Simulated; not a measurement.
# TePb: two normal modes frozen in

A grid of calculations on TePb (Fm-3m, No. 225; 2 atoms in the cell), to see where the energy is lowest and how it rises around there.

Program: an electronic-structure code. Level of theory: DFT PBE, scalar-relativistic, plane waves, PAW. These are calculated values, not measurements.

1 further run of the same task is left out (set aside as unsound or not needed).

**What was measured.**

From “Correlated local dipoles in PbTe”, 2017, arxiv:1709.02863, for a bulk crystal of TePb at 250 K: lattice constant a 6.4546 ± 0.0001 Å.

The runs below are set against these values where they give the same quantity.

## 1. The structure to begin with

It takes space group Fm-3m (No. 225, cubic). The conventional cell has a = 6.454 Å, b = 6.454 Å, c = 6.454 Å, α = 90.00°, β = 90.00°, γ = 90.00°. Around Te (site symmetry m-3m) lie 6 Pb at 3.23 Å. Pb (site symmetry m-3m) is surrounded by 6 Te at 3.23 Å.

Coordinates:

```
CELL_PARAMETERS angstrom
0.00000 3.22700 3.22700
3.22700 0.00000 3.22700
3.22700 3.22700 0.00000
ATOMIC_POSITIONS crystal
Te 0.50000 0.50000 0.50000
Pb 0.00000 0.00000 0.00000
```

The structure comes from the Crystallography Open Database.

## 2. Quick check of gap, pressure and forces

Input file input.yaml:

```yaml
crystal:
  lattice:
    - [0.0, 3.227, 3.227]
    - [3.227, 0.0, 3.227]
    - [3.227, 3.227, 0.0]
  atoms:
    - { symbol: Te, position: [0.5, 0.5, 0.5] }
    - { symbol: Pb, position: [0.0, 0.0, 0.0] }
basis:
  ecutwfc: 420
kpoints:
  mp_grid: { grid: [6, 6, 6] }
hamiltonian:
  xc: pbe
scf:
  occupations: { method: gaussian, width: 0.1 }
output:
  forces: true
  stress: true
  eigenvalues: true
```

Started as:

```bash
$ dft run input.yaml --threads 1 --pin off --max-ram 2048MiB --backend cpu --events-out ev --progress --plain --runs-dir out
```

The program printed, cut to the lines that bear on the results:

```text
Warning: RAYON_NUM_THREADS=1 ignored (pool sized by the plan → 1); use --threads N
[...]
Pseudopotentials: kind: paw
Pseudopotential: Te, paw, valence charge 16, recommended cutoff 420 eV (normal), Te.paw
Pseudopotential: Pb, paw, valence charge 14, recommended cutoff 420 eV (normal), Pb.paw
Functional definition: PBE
[...]
Crystal: 2 atoms, lattice volume = 67.209 Å³
Basis set: ecut = 420 eV, 1363 PW (Γ), exchange–correlation on 64×64×64 points (8 copies of the dense FFT grid, shifted against one another)
Bands: 19, of which v1, the nominal top of the filled ones, is band 15 counted from 1 (14 counted from 0)
Symmetry: 48 space group operations
Space group: Fm-3m (ITA 225), of the structure as read, at distance tolerance 4.1e-5 Å
[...]
SCF converged after 7 iterations
Free energy (F): -18887.161688 eV
[...]
E sigma→0 (E₀):  -18887.161688 eV
Fermi energy:    9.127208 eV
[...]
--- Forces (eV/Å), atoms counted from 1 ---
  atom   1  Te     0.00000000    -0.00000000    -0.00000000
  atom   2  Pb    -0.00000000    -0.00000000    -0.00000000
[...]
--- Stress (GPa, compression-positive) ---
        2.323000      -0.000000       0.000000
        0.000000       2.323000       0.000000
       -0.000000       0.000000       2.323000
  P = ⅓ Tr σ = 2.3230 GPa (23.230 kbar)
--- Band table (eV; the first three rows and the last of 16) ---
  k-point 0: bands = ["-27.4119", "-27.4119", "-27.4064", "-27.4064", "-27.4064", "-7.9754", "-7.9754", "-7.9667", "-7.9667", "-7.9667", "-3.2915", "3.1814", "7.3964", "7.3964", "7.3964", "12.8425", "12.8425", "12.8425", "14.5705"]
[...]
```

It took 1.9 s on 1 thread of Intel Xeon Platinum 8488C (Sapphire Rapids), shared host; peak memory 0.33 GiB.

From the probe: pressure 2.3 GPa, largest force 0.00 eV/Å, gap on this mesh 0.72 eV. The gap decides the next run's mesh: 8×8×8 points and a smearing of 0.02 eV.

## 3. The relaxation

Edit input.yaml of step 2 so:

```diff
@@ -11,3 +11,3 @@
 kpoints:
-  mp_grid: { grid: [6, 6, 6] }
+  mp_grid: { grid: [8, 8, 8] }
 hamiltonian:
@@ -15,3 +15,3 @@
 scf:
-  occupations: { method: gaussian, width: 0.1 }
+  occupations: { method: gaussian, width: 0.02 }
 output:
@@ -20 +20,6 @@
   eigenvalues: true
+relax:
+  adjacent_minimum: "off"
+  f_tol: 0.005
+  max_steps: 80
+  cell: { stress_tol: 0.05 }
```

Started as:

```bash
$ dft run input.yaml --threads 1 --pin off --max-ram 2048MiB --backend cpu --events-out ev --progress --plain --runs-dir out
```

The program printed:

```text
Warning: RAYON_NUM_THREADS=1 ignored (pool sized by the plan → 1); use --threads N
Engine: dft, x86_64-unknown-linux-gnu
[... 4 set-up lines as earlier in the session ...]
  parameter kappa = 0.804
  parameter beta = 0.06672455060314922
  exchange = pbe_x(kappa = kappa, mu = beta*pi^2/3)
  correlation = pbe_c(beta = beta)
Crystal: 2 atoms, lattice volume = 67.209 Å³
Basis set: ecut = 420 eV, 1363 PW (Γ), exchange–correlation on 64×64×64 points (8 copies of the dense FFT grid, shifted against one another)
Bands: 19, of which v1, the nominal top of the filled ones, is band 15 counted from 1 (14 counted from 0)
[... 2 set-up lines as earlier in the session ...]
k-points: 29 of 512
Non-local potential: Te, projectors of the file, l = 0: 2, l = 1: 2, l = 2: 2, l = 3: 2
Non-local potential: Pb, projectors of the file, l = 0: 2, l = 1: 2, l = 2: 2, l = 3: 2
PAW form: soft (Blöchl's): semilocal exchange-correlation on the pseudo side does not see the compensation charge
PAW one-centre angular grid: Te, 590 points (default); XC on 64 Gauss nodes
PAW one-centre angular grid: Pb, 590 points (default); XC on 64 Gauss nodes
Initial density: superposition of atomic densities (neutral atoms: chi_scale 0, normalization atom), corrected by the library's trained network
Initial wavefunctions: pseudopotential atomic-orbital guess
Functional: x = pbe(κ = 0.804, μ = 0.2195149727645171), c = pbe(β = 0.06672455060314922)
SCF iter   1: F=—  HF=-18887.162645 eV  |F-HF|=—  |Δ(HF+E_count)|=         —  Δρ=5.11e-4  dr2=1.61e-4  ethr=1.77e-3  ⟨swp⟩=6.8  Hψ=2925  notcnv=0
preconditioner: auto → none  [insulator: Δε(μ)=0.720 eV  Ē_g=14.744 eV  σ=0.020 eV  W_gap=1.00  n_scr=14 (ndim 8)  ℏωp=20.3 eV  f_vac=0.014  D(μ)=0.00/eV (n_scr^D=0)  ε∞_Penn≈2.9]
SCF iter   2: F=—  HF=-18887.160792 eV  |F-HF|=—  |Δ(HF+E_count)|=   1.85e-3  Δρ=3.79e-4  dr2=8.06e-5  ethr=5.38e-7  ⟨swp⟩=3.0  Hψ=1532  notcnv=0
SCF iter   3: F=—  HF=-18887.160791 eV  |F-HF|=—  |Δ(HF+E_count)|=   1.63e-6  Δρ=1.88e-4  dr2=1.48e-5  ethr=2.69e-7  ⟨swp⟩=2.0  Hψ=766  notcnv=0
SCF iter   4: F=—  HF=-18887.160816 eV  |F-HF|=—  |Δ(HF+E_count)|=   2.56e-5  Δρ=6.53e-5  dr2=3.19e-6  ethr=4.95e-8  ⟨swp⟩=2.0  Hψ=986  notcnv=0
SCF iter   5: F=—  HF=-18887.160815 eV  |F-HF|=—  |Δ(HF+E_count)|=   1.65e-6  Δρ=3.15e-5  dr2=7.85e-7  ethr=1.06e-8  ⟨swp⟩=2.0  Hψ=977  notcnv=0
SCF iter   6: F=-18887.160814 eV  HF=-18887.160814 eV  |F-HF|=1.02e-7  |Δ(HF+E_count)|=   2.45e-7  Δρ=1.06e-5  dr2=8.44e-8  ethr=3.33e-10  ⟨swp⟩=4.5  Hψ=2834  notcnv=0
SCF 1 converged in 6 iterations: F = -18887.160814 eV  dr2 = 8.44e-8
relax step   1: F+E_penalty+E_count = -18887.16081426 eV  Δ(F+E_penalty+E_count) = +0.000e0 eV  max|allowed force component| = 4.891e-29 eV/Å  Δτ_max = 0.0000 Å  P = +2.315 GPa  Ω = 67.209 Å³  (6 SCF iters, dr2 threshold 1.00e-7 eV, accepted)
Crystal: 2 atoms, lattice volume = 71.962 Å³
Basis set: ecut = 420 eV, 1411 PW (Γ), exchange–correlation on 64×64×64 points (8 copies of the dense FFT grid, shifted against one another)
Initial density: handed on by an earlier stage of this run
Initial wavefunctions: those handed on with the density
iter 1 solved again at ethr=4.13e-6 eV; its pass at ethr=3.10e-3 eV (dr2=1.24e-3 eV) is discarded
SCF iter   1: F=—  HF=-18887.183355 eV  |F-HF|=—  |Δ(HF+E_count)|=         —  Δρ=9.91e-4  dr2=1.01e-3  ethr=4.13e-6  ⟨swp⟩=2.9  Hψ=4010  notcnv=0
preconditioner: auto → none  [insulator: Δε(μ)=0.861 eV  Ē_g=14.540 eV  σ=0.020 eV  W_gap=1.00  n_scr=14 (ndim 8)  ℏωp=19.6 eV  f_vac=0.029  D(μ)=0.00/eV (n_scr^D=0)  ε∞_Penn≈2.8]
SCF iter   2: F=—  HF=-18887.183457 eV  |F-HF|=—  |Δ(HF+E_count)|=   1.03e-4  Δρ=4.75e-4  dr2=2.28e-4  ethr=3.37e-6  ⟨swp⟩=1.9  Hψ=591  notcnv=0
SCF iter   3: F=—  HF=-18887.183560 eV  |F-HF|=—  |Δ(HF+E_count)|=   1.03e-4  Δρ=2.18e-4  dr2=7.34e-5  ethr=7.61e-7  ⟨swp⟩=3.0  Hψ=986  notcnv=0
SCF iter   4: F=—  HF=-18887.183545 eV  |F-HF|=—  |Δ(HF+E_count)|=   1.54e-5  Δρ=4.00e-5  dr2=8.21e-7  ethr=2.45e-7  ⟨swp⟩=2.2  Hψ=755  notcnv=0
SCF iter   5: F=-18887.183546 eV  HF=-18887.183546 eV  |F-HF|=3.01e-8  |Δ(HF+E_count)|=   7.04e-7  Δρ=7.94e-6  dr2=2.51e-8  ethr=6.67e-10  ⟨swp⟩=7.1  Hψ=2721  notcnv=0
SCF 2 converged in 5 iterations: F = -18887.183546 eV  dr2 = 2.51e-8
relax step   2: F+E_penalty+E_count = -18887.18354578 eV  Δ(F+E_penalty+E_count) = -2.273e-2 eV  max|allowed force component| = 1.242e-29 eV/Å  Δτ_max = 0.0000 Å  P = -0.561 GPa  Ω = 71.962 Å³  energy of the carried Pulay correction = -6.310e-4 eV  (5 SCF iters, dr2 threshold 2.00e-7 eV, accepted)
Crystal: 2 atoms, lattice volume = 70.982 Å³
iter 1 solved again at ethr=2.24e-7 eV; its pass at ethr=3.10e-3 eV (dr2=6.72e-5 eV) is discarded
SCF iter   1: F=—  HF=-18887.185563 eV  |F-HF|=—  |Δ(HF+E_count)|=         —  Δρ=1.91e-4  dr2=3.65e-5  ethr=2.24e-7  ⟨swp⟩=3.0  Hψ=3730  notcnv=0
preconditioner: auto → none  [insulator: Δε(μ)=0.830 eV  Ē_g=14.582 eV  σ=0.020 eV  W_gap=1.00  n_scr=14 (ndim 8)  ℏωp=19.7 eV  f_vac=0.019  D(μ)=0.00/eV (n_scr^D=0)  ε∞_Penn≈2.8]
SCF iter   2: F=—  HF=-18887.185565 eV  |F-HF|=—  |Δ(HF+E_count)|=   1.87e-6  Δρ=9.10e-5  dr2=8.03e-6  ethr=1.22e-7  ⟨swp⟩=1.8  Hψ=573  notcnv=0
SCF iter   3: F=—  HF=-18887.185568 eV  |F-HF|=—  |Δ(HF+E_count)|=   2.89e-6  Δρ=3.91e-5  dr2=2.24e-6  ethr=2.68e-8  ⟨swp⟩=3.0  Hψ=986  notcnv=0
SCF iter   4: F=-18887.185567 eV  HF=-18887.185567 eV  |F-HF|=1.27e-8  |Δ(HF+E_count)|=   5.24e-7  Δρ=8.29e-6  dr2=3.52e-8  ethr=6.67e-10  ⟨swp⟩=4.8  Hψ=2805  notcnv=0
SCF 3 converged in 4 iterations: F = -18887.185567 eV  dr2 = 3.52e-8
relax step   3: F+E_penalty+E_count = -18887.18556742 eV  Δ(F+E_penalty+E_count) = -2.022e-3 eV  max|allowed force component| = 1.203e-29 eV/Å  Δτ_max = 0.0000 Å  P = -0.053 GPa  Ω = 70.982 Å³  energy of the carried Pulay correction = -5.067e-4 eV  (4 SCF iters, dr2 threshold 2.00e-7 eV, accepted)
Crystal: 2 atoms, lattice volume = 70.882 Å³
iter 1 solved again at ethr=9.20e-9 eV; its pass at ethr=3.10e-3 eV (dr2=2.76e-6 eV) is discarded
SCF iter   1: F=—  HF=-18887.185596 eV  |F-HF|=—  |Δ(HF+E_count)|=         —  Δρ=2.23e-5  dr2=4.24e-7  ethr=9.20e-9  ⟨swp⟩=3.0  Hψ=3544  notcnv=0
preconditioner: auto → none  [insulator: Δε(μ)=0.828 eV  Ē_g=14.585 eV  σ=0.020 eV  W_gap=1.00  n_scr=14 (ndim 8)  ℏωp=19.7 eV  f_vac=0.019  D(μ)=0.00/eV (n_scr^D=0)  ε∞_Penn≈2.8]
SCF iter   2: F=—  HF=-18887.185596 eV  |F-HF|=—  |Δ(HF+E_count)|=   8.42e-7  Δρ=1.14e-5  dr2=1.12e-7  ethr=1.41e-9  ⟨swp⟩=1.6  Hψ=573  notcnv=0
SCF iter   3: F=—  HF=-18887.185596 eV  |F-HF|=—  |Δ(HF+E_count)|=   9.05e-8  Δρ=4.40e-6  dr2=3.26e-8  ethr=3.72e-10  ⟨swp⟩=2.0  Hψ=696  notcnv=0
SCF iter   4: F=-18887.185596 eV  HF=-18887.185596 eV  |F-HF|=1.02e-10  |Δ(HF+E_count)|=   9.56e-9  Δρ=7.72e-7  dr2=3.00e-10  ethr=2.30e-11  ⟨swp⟩=3.4  Hψ=2158  notcnv=0
SCF 4 converged in 4 iterations: F = -18887.185596 eV  dr2 = 3.00e-10
relax step   4: F+E_penalty+E_count = -18887.18559643 eV  Δ(F+E_penalty+E_count) = -2.901e-5 eV  max|allowed force component| = 9.696e-30 eV/Å  Δτ_max = 0.0000 Å  P = +0.001 GPa  Ω = 70.882 Å³  energy of the carried Pulay correction = -4.939e-4 eV  (4 SCF iters, dr2 threshold 6.91e-9 eV, accepted)
Initial wavefunctions: pseudopotential atomic-orbital guess (no wavefunctions were taken with the density)
iter 1 solved again at ethr=1.96e-7 eV; its pass at ethr=3.10e-3 eV (dr2=5.87e-5 eV) is discarded
SCF iter   1: F=—  HF=-18887.185425 eV  |F-HF|=—  |Δ(HF+E_count)|=         —  Δρ=2.27e-4  dr2=1.28e-6  ethr=1.96e-7  ⟨swp⟩=3.6  Hψ=4431  notcnv=0
preconditioner: auto → none  [insulator: Δε(μ)=0.829 eV  Ē_g=14.585 eV  σ=0.020 eV  W_gap=1.00  n_scr=14 (ndim 8)  ℏωp=19.7 eV  f_vac=0.019  D(μ)=0.00/eV (n_scr^D=0)  ε∞_Penn≈2.8]
SCF iter   2: F=—  HF=-18887.185928 eV  |F-HF|=—  |Δ(HF+E_count)|=   5.03e-4  Δρ=1.13e-4  dr2=2.71e-7  ethr=4.26e-9  ⟨swp⟩=2.6  Hψ=989  notcnv=0
SCF iter   3: F=—  HF=-18887.186090 eV  |F-HF|=—  |Δ(HF+E_count)|=   1.63e-4  Δρ=1.86e-5  dr2=3.49e-8  ethr=9.05e-10  ⟨swp⟩=2.2  Hψ=760  notcnv=0
SCF iter   4: F=—  HF=-18887.186094 eV  |F-HF|=—  |Δ(HF+E_count)|=   4.06e-6  Δρ=4.53e-6  dr2=3.47e-9  ethr=1.16e-10  ⟨swp⟩=2.0  Hψ=838  notcnv=0
SCF iter   5: F=—  HF=-18887.186095 eV  |F-HF|=—  |Δ(HF+E_count)|=   2.43e-7  Δρ=4.67e-7  dr2=5.31e-11  ethr=1.16e-11  ⟨swp⟩=2.0  Hψ=698  notcnv=0
SCF iter   6: F=-18887.186095 eV  HF=-18887.186095 eV  |F-HF|=3.64e-12  |Δ(HF+E_count)|=   1.68e-9  Δρ=6.36e-8  dr2=2.89e-12  ethr=1.00e-12  ⟨swp⟩=6.9  Hψ=2833  notcnv=0
SCF 5 converged in 6 iterations: F = -18887.186095 eV  dr2 = 2.89e-12
relax step   5: F+E_penalty+E_count = -18887.18609461 eV  Δ(F+E_penalty+E_count) = -4.982e-4 eV  max|allowed force component| = 1.121e-29 eV/Å  Δτ_max = 0.0000 Å  P = +0.000 GPa  Ω = 70.882 Å³  stress off target by 4.98e-5 GPa  SCF on the basis re-selected at this cell (its energy is not comparable with the rows above)  (6 SCF iters)
basis re-selected at this cell: Δ(F+E_penalty+E_count) = -4.982e-4 eV, ΔP = -0.001 GPa vs the last step (what re-selecting the basis moved, of the pressure what is left beyond the Pulay correction that the steps carried, after the strain that the cell walked since its last selection, with what the two solves' SCF thresholds leave and, on support functions, any second-order correction that the steps lacked; it is no measure of the basis error at this ecutwfc). This SCF's stress stands 4.98e-5 GPa from its target on what of the cell is left free (relax.cell.stress_tol is 5.00e-2 GPa) and its largest allowed force component is 1.12e-29 eV/Å (relax.f_tol is 5.00e-3 eV/Å): within both
SCF converged after 6 iterations
Free energy (F): -18887.186095 eV
Harris-Foulkes:  -18887.186095 eV  (|F-HF|=3.64e-12)
Internal energy: -18887.186095 eV  (E = F + TS)
E sigma→0 (E₀):  -18887.186095 eV
Fermi energy:    8.340459 eV
--- Per-component energies (eV) ---
  E_band       = -335.002576
  E_kinetic    = 467.032327
  E_local      = -2459.338158  (includes V_loc(G=0)·N_el)
  E_nonlocal   = 39.733629
  E_hartree    = 1283.003499
  E_xc         = -344.959462
  E_vxc        = -236.283461  (∫ρ·V_xc dr)
  E_paw        = -15066.426582  (= ΣΔE_a)
  E_vpaw       = -712.153801  (= ΣTr[D̂ρ^β])
  E_aug_tail   = -0.000160  (compensation charges beyond the density's cutoff)
  E_ewald      = -2806.231187
  E_smearing   = -0.000000  (= −TS)
  E_closure    = 0.000000  (closes the sum)
  Σ components = -18887.186095   (vs F -18887.186095, Δ=0.00e0)
--- Forces (eV/Å), atoms counted from 1 ---
  atom   1  Te     0.00000000    -0.00000000     0.00000000
  atom   2  Pb    -0.00000000     0.00000000     0.00000000
  max |Σ_I F_I| component: 1.97e-29 eV/Å
--- Stress (GPa, compression-positive) ---
        0.000050      -0.000000      -0.000000
       -0.000000       0.000050      -0.000000
       -0.000000      -0.000000       0.000050
  P = ⅓ Tr σ = 0.0000 GPa (0.000 kbar)
--- Band table (eV; the first three rows and the last of 29) ---
  k-point 0: bands = ["-28.0477", "-28.0477", "-28.0434", "-28.0434", "-28.0434", "-8.7260", "-8.7260", "-8.7210", "-8.7210", "-8.7210", "-3.6921", "2.2197", "6.7652", "6.7652", "6.7652", "11.9491", "11.9491", "11.9491", "13.8587"]
  k-point 1: bands = ["-28.0477", "-28.0477", "-28.0433", "-28.0433", "-28.0433", "-8.7276", "-8.7276", "-8.7206", "-8.7192", "-8.7192", "-3.5676", "1.8511", "6.8027", "6.8027", "6.9588", "11.2135", "11.3997", "11.3997", "13.7028"]
  k-point 2: bands = ["-28.0476", "-28.0476", "-28.0433", "-28.0432", "-28.0432", "-8.7320", "-8.7320", "-8.7198", "-8.7141", "-8.7141", "-3.2115", "0.9967", "6.9184", "6.9184", "7.3385", "10.0787", "10.4329", "10.4329", "13.9866"]
  k-point 28: bands = ["-28.0478", "-28.0475", "-28.0431", "-28.0431", "-28.0427", "-8.7597", "-8.7275", "-8.7149", "-8.7149", "-8.7001", "-2.0448", "0.1279", "4.4848", "4.4848", "7.6466", "9.6516", "13.1308", "13.1308", "14.6812"]
--- Relaxed structure (4 steps of the walk, 4 accepted, 1 SCFs on fresh bases) ---
  F+E_penalty+E_count = -18887.18609461 eV   max|allowed force component| = 1.121e-29 eV/Å   (the final SCF, on the basis selected at the relaxed cell)
  cell:  # Å, volume = 70.8825 Å³
    - [7.393513100795846e-34, 3.284754963386932, 3.284754963386932]
    - [3.284754963386932, 8.025210951810553e-34, 3.284754963386932]
    - [3.284754963386932, 3.284754963386932, 2.680293970367425e-34]
  atoms:
    - { symbol: Te, position: [0.5, 0.5, 0.5] }
    - { symbol: Pb, position: [-2.934352513139686e-34, 1.6909828041818254e-34, 2.8846177247811148e-34] }
```

Wall time 19 s (1 thread of Intel Xeon Platinum 8488C (Sapphire Rapids), shared host); peak memory 0.37 GiB.

Step by step:

```csv
step,energy from step 1 (eV/cell),largest force component (eV/Å),pressure (GPa),volume (Å³)
1,0.0000,0.0000,2.31,67.21
2,-0.0227,0.0000,-0.56,71.96
3,-0.0248,0.0000,-0.05,70.98
4,-0.0248,0.0000,0.00,70.88
5,-0.0253,0.0000,0.00,70.88
```

Step 1 is the start. Step 5 repeats the geometry before it on a plane-wave basis chosen anew for that cell, so its energy need not be comparable with the rows above.

Lengths and angles in the start's conventional setting:

|  | before | after | change |
| --- | --- | --- | --- |
| a (Å) | 6.454 | 6.570 | +1.8 % |
| b (Å) | 6.454 | 6.570 | +1.8 % |
| c (Å) | 6.454 | 6.570 | +1.8 % |
| volume (Å³/atom) | 33.60 | 35.44 | +5.5 % |
| shortest distance (Å) | 3.227 | 3.285 | +1.8 % |
| space group (0.01 Å) | Fm-3m | Fm-3m | same |

The run keeps the 48 symmetry operations of the start, so it could not have lowered the symmetry.

## 4. The zero of the map

Input file input.yaml:

```yaml
crystal:
  lattice:
    - [0.0, 3.2847549634, 3.2847549634]
    - [3.2847549634, 0.0, 3.2847549634]
    - [3.2847549634, 3.2847549634, 0.0]
  atoms:
    - { symbol: Te, position: [0.5, 0.5, 0.5] }
    - { symbol: Pb, position: [0.0, 0.0, 0.0] }
basis:
  ecutwfc: 420
kpoints:
  mp_grid: { grid: [8, 8, 8] }
hamiltonian:
  xc: pbe
scf:
  occupations: { method: gaussian, width: 0.05 }
output:
  forces: true
  stress: true
  eigenvalues: true
  write_density: true
  write_potential: true
  elf: true
  volumetric_format: npy
```

Started as:

```bash
$ dft run input.yaml --threads 1 --pin off --max-ram 2048MiB --backend cpu --events-out ev --progress --plain --runs-dir out
```

The program printed, cut to the lines that bear on the results:

```text
Warning: RAYON_NUM_THREADS=1 ignored (pool sized by the plan → 1); use --threads N
[...]
[... 4 set-up lines as earlier in the session ...]
[...]
Crystal: 2 atoms, lattice volume = 70.882 Å³
[...]
  atom   2  Pb    -0.00000000     0.00000000    -0.00000000
[...]
--- Stress (GPa, compression-positive) ---
       -0.000154      -0.000000       0.000000
        0.000000      -0.000154       0.000000
        0.000000      -0.000000      -0.000154
  P = ⅓ Tr σ = -0.0002 GPa (-0.002 kbar)
--- Band table (eV; the first three rows and the last of 29) ---
  k-point 0: bands = ["-28.0482", "-28.0482", "-28.0438", "-28.0438", "-28.0438", "-8.7264", "-8.7264", "-8.7214", "-8.7214", "-8.7214", "-3.6922", "2.2195", "6.7652", "6.7652", "6.7652", "11.9490", "11.9490", "11.9490", "13.8587"]
[...]
```

Wall time 3.6 s (1 thread of Intel Xeon Platinum 8488C (Sapphire Rapids), shared host); peak memory 0.36 GiB.

Axes a, b and c in the maps are those of this run's conventional cell (a, b, c = 6.570, 6.570, 6.570 Å).

Density in a lattice plane of the grid's cell (edges 6.57 and 6.57 Å, at 0.000 of the third edge), which holds Te and Pb.

Ten even steps from '0' (0.04 e/Å³) to '9' (17.55 e/Å³):
```
331000000014641000000013
110000000001110000000001
000000000000000000000000
000000000000000000000000
000000000000000000000000
000000000000000000000000
000000000000000000000000
110000000001110000000001
641000000013331000000014
972000000024542000000027
641000000013331000000014
110000000001110000000001
000000000000000000000000
000000000000000000000000
000000000000000000000000
000000000000000000000000
000000000000000000000000
110000000001110000000001
331000000014641000000013
542000000027972000000024
```
Columns run along the first of these edges and rows up along the second, over one cell in 24 and 20 even steps from the bottom left corner. Atoms in the plane (fractional): Te at (0.00, 0.50), Te at (0.50, 0.00), Pb at (0.00, 0.00), Pb at (0.50, 0.50).

ELF in the same plane.

Values, 12 rows by 12 columns:
```
0.18 0.39 0.32 0.32 0.64 0.42 0.17 0.42 0.64 0.32 0.32 0.39
0.36 0.32 0.18 0.16 0.56 0.64 0.60 0.64 0.56 0.16 0.18 0.32
0.37 0.32 0.16 0.07 0.16 0.32 0.37 0.32 0.16 0.07 0.16 0.32
0.60 0.64 0.56 0.16 0.18 0.32 0.36 0.32 0.18 0.16 0.56 0.64
0.17 0.42 0.64 0.32 0.32 0.39 0.18 0.39 0.32 0.32 0.64 0.42
0.42 0.17 0.60 0.37 0.36 0.18 0.00 0.18 0.36 0.37 0.60 0.17
0.17 0.42 0.64 0.32 0.32 0.39 0.18 0.39 0.32 0.32 0.64 0.42
0.60 0.64 0.56 0.16 0.18 0.32 0.36 0.32 0.18 0.16 0.56 0.64
0.37 0.32 0.16 0.07 0.16 0.32 0.37 0.32 0.16 0.07 0.16 0.32
0.36 0.32 0.18 0.16 0.56 0.64 0.60 0.64 0.56 0.16 0.18 0.32
0.18 0.39 0.32 0.32 0.64 0.42 0.17 0.42 0.64 0.32 0.32 0.39
0.00 0.18 0.36 0.37 0.60 0.17 0.42 0.17 0.60 0.37 0.36 0.18
```
Columns run along the first of these edges and rows up along the second, over one cell in 12 and 12 even steps from the bottom left corner. Atoms in the plane (fractional): Te at (0.00, 0.50), Te at (0.50, 0.00), Pb at (0.00, 0.00), Pb at (0.50, 0.50).

Both are smooth fields of the valence electrons: close to the nuclei they are not physical.

Maxima of ELF outside the ion cores: 0.68 beside Te, off the lines to its neighbours, 1.4 Å from Te; 0.65 on the Te–Pb line, 1.4 Å from Te.

(Part 1 of 3 ends here.)
